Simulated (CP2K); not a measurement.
**TeAs under changes of volume**

One of the cells (26.136 Å³/atom); the others are scaled copies at fixed shape and fractional positions:

```
Te As
1.0
     4.19691    0.00000    0.00000
     2.09846    3.63463    0.00000
     2.09846    1.21154    3.42677
Te As
1 1
Direct
  0.50000 0.50000 0.50000
  0.00000 0.00000 0.00000
```

The cell comes from a database or a generator and needn't be the stable form of this composition.

- Program: CP2K 2026.2
- Functional: PBEsol
- Potentials or basis: POTENTIAL_UZH Te GTH-PBE-q6, As GTH-PBE-q5; TZVP-MOLOPT-PBE-GTH basis
- Density cutoff: 6123 eV
- k mesh: 8 × 8 × 8
- Occupations: fermi-dirac, width 0.0259 eV
- Spin: no spin polarisation

| volume (Å³/atom) | energy over the lowest point (meV/atom) | pressure (GPa) |
| --- | --- | --- |
| 24.568 | ? | ? |
| 25.091 | 4.33 | 2.1 |
| 25.614 | 0.00 | 0.6 |
| 26.136 | 0.43 | -0.8 |
| 26.659 | 5.15 | -2.1 |
| 27.182 | 13.73 | -3.2 |
| 27.705 | 25.79 | -4.2 |

Task: What does the run at 24.568 Å³/atom give?

Result: Energy over the lowest point 13.96 meV/atom; pressure 3.9 GPa.

Worked out: A Birch-Murnaghan fit of order 3 (a polynomial in V^(-2/3)) to the other rows has its minimum at 25.82 Å³/atom with B0 = V·E''(V) = 69 GPa and B' = 4.2. It gives 13.96 meV/atom at 24.568 Å³/atom, against the run's 13.96, and -dE/dV = 3.8 GPa, against 3.9.

Energies are extrapolated to zero smearing.

Caveats: the potentials were made for another functional, which shifts forces and pressure; the basis of atomic orbitals isn't converged, which shifts pressures, moduli and gaps.

Run times: 7 timed runs behind this (PBEsol single point; inputs of 2 atoms) took 14 to 17 s of wall time each (median 15 s), on one thread of Intel Xeon Platinum 8488C (Sapphire Rapids). Launch command: `OMP_NUM_THREADS=1 cp2k.psmp -i teas_eos.inp -o teas_eos.out`. The hosts were shared with other jobs.
